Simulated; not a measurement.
# Ni2H: the equilibrium cell

The task: find the equilibrium cell of Ni2H, and whether it has a gap.

Method: DFT r2SCAN, scalar-relativistic, plane waves, PAW.

### 1 The structure to begin with

Symmetry: P3m1, No. 156, trigonal system. Conventional cell: a = 2.660 Å, b = 2.660 Å, c = 4.330 Å, α = 90.00°, β = 90.00°, γ = 120.00°. Around Ni (site symmetry 3m) lie 3 H at 1.82 Å. Around H (site symmetry 3m) lie 6 Ni at 1.82 Å.

Structure file:

```xyz
3
Lattice="2.6600 0.0000 0.0000 -1.3300 2.3036 0.0000 0.0000 0.0000 4.3300" Properties=species:S:1:pos:R:3 pbc="T T T"
Ni    1.3300    0.7679    3.4770
Ni    0.0000    1.5358    1.0998
H     0.0000    0.0000    0.1169
```

The structure comes from the Crystallography Open Database.

### 2 Probe: one point at the start

File input.yaml:

```yaml
crystal:
  lattice:
    - [2.6600010505, 0.0, 0.0]
    - [-1.3300005252, 2.3036284838, 0.0]
    - [0.0, 0.0, 4.33]
  atoms:
    - { symbol: Ni, position: [0.6666666667, 0.3333333333, 0.803], spin: 2.0 }
    - { symbol: Ni, position: [0.3333333333, 0.6666666667, 0.254], spin: 2.0 }
    - { symbol: H, position: [0.0, 0.0, 0.027] }
basis:
  ecutwfc: 500
kpoints:
  mp_grid: { grid: [6, 6, 4] }
hamiltonian:
  xc: r2scan
scf:
  occupations: { method: gaussian, width: 0.1 }
  lower_state_search: "off"
output:
  forces: true
  stress: true
  eigenvalues: true
  populations: true
magnetization:
  spin_polarized: true
```

Started as:

```console
$ dft run input.yaml --threads 1 --pin off --max-ram 2560MiB --backend cpu --events-out ev --progress --plain --runs-dir out
```

Output (excerpt; [...] marks lines left out):

```text
Warning: RAYON_NUM_THREADS=1 ignored (pool sized by the plan → 1); use --threads N
[...]
Pseudopotentials: kind: paw
Pseudopotential: Ni, paw, valence charge 18, recommended cutoff 500 eV (meta_gga), Ni.paw
Pseudopotential: H, paw, valence charge 1, recommended cutoff 500 eV (meta_gga), H.paw
Functional definition: r2SCAN
[...]
Crystal: 3 atoms, lattice volume = 26.533 Å³
Basis set: ecut = 500 eV, 687 PW (Γ), exchange–correlation on 80×80×128 points (64 copies of the dense FFT grid, shifted against one another)
Bands: 25, of which v1, the nominal top of the filled ones, is band 19 counted from 1 (18 counted from 0)
Symmetry: 6 space group operations
Space group: P3m1 (ITA 156), of the structure as read, at distance tolerance 3.0e-5 Å
[...]
E sigma→0 (E₀):  -11705.961933 eV
Entropy (-TS):   -0.017723 eV (-5.908 meV/atom)
Fermi energy:    14.956605 eV
[...]
--- Forces (eV/Å), atoms counted from 1 ---
  atom   1  Ni     0.00000000     0.00000000    -0.98027025
  atom   2  Ni     0.00000000    -0.00000000     0.97906188
  atom   3  H      0.00000000    -0.00000000     0.00120960
[...]
--- Stress (GPa, compression-positive) ---
      -11.674634       0.000000       0.000000
       -0.000000     -11.674634      -0.000000
        0.000000      -0.000000     -16.521988
  P = ⅓ Tr σ = -13.2904 GPa (-132.904 kbar)
--- Band table (eV; the first three rows and the last of 48) ---
[... band rows left out ...]
[...]
--- Löwdin populations: 3 sites ---
  site symbol       q [e]    m [muB]
     0     Ni     17.6669     0.6778
     1     Ni     17.6664     0.6877
     2      H      1.2629     0.0286
  spilling = 0.010917 (of n_electrons = 37.000000)
```

Run time: 22 s. Hardware: 1 thread of Arm Neoverse V2, shared host; peak memory 0.35 GiB.

By site:

```csv
atom,moment in the atom's sphere (μB),Löwdin electrons
Ni1,0.68,17.67
Ni2,0.69,17.67
H3,-0.01,1.26
```

The Löwdin counts miss 0.40 of the 37 electrons, which the atomic orbitals do not span, so they are no charges.

From the probe: pressure -13.3 GPa, largest force 0.98 eV/Å, gap on this mesh none (metal). With stress or forces this large, a rough relaxation on a coarse mesh goes ahead of the careful one.

(Continued in part 2 of 3.)
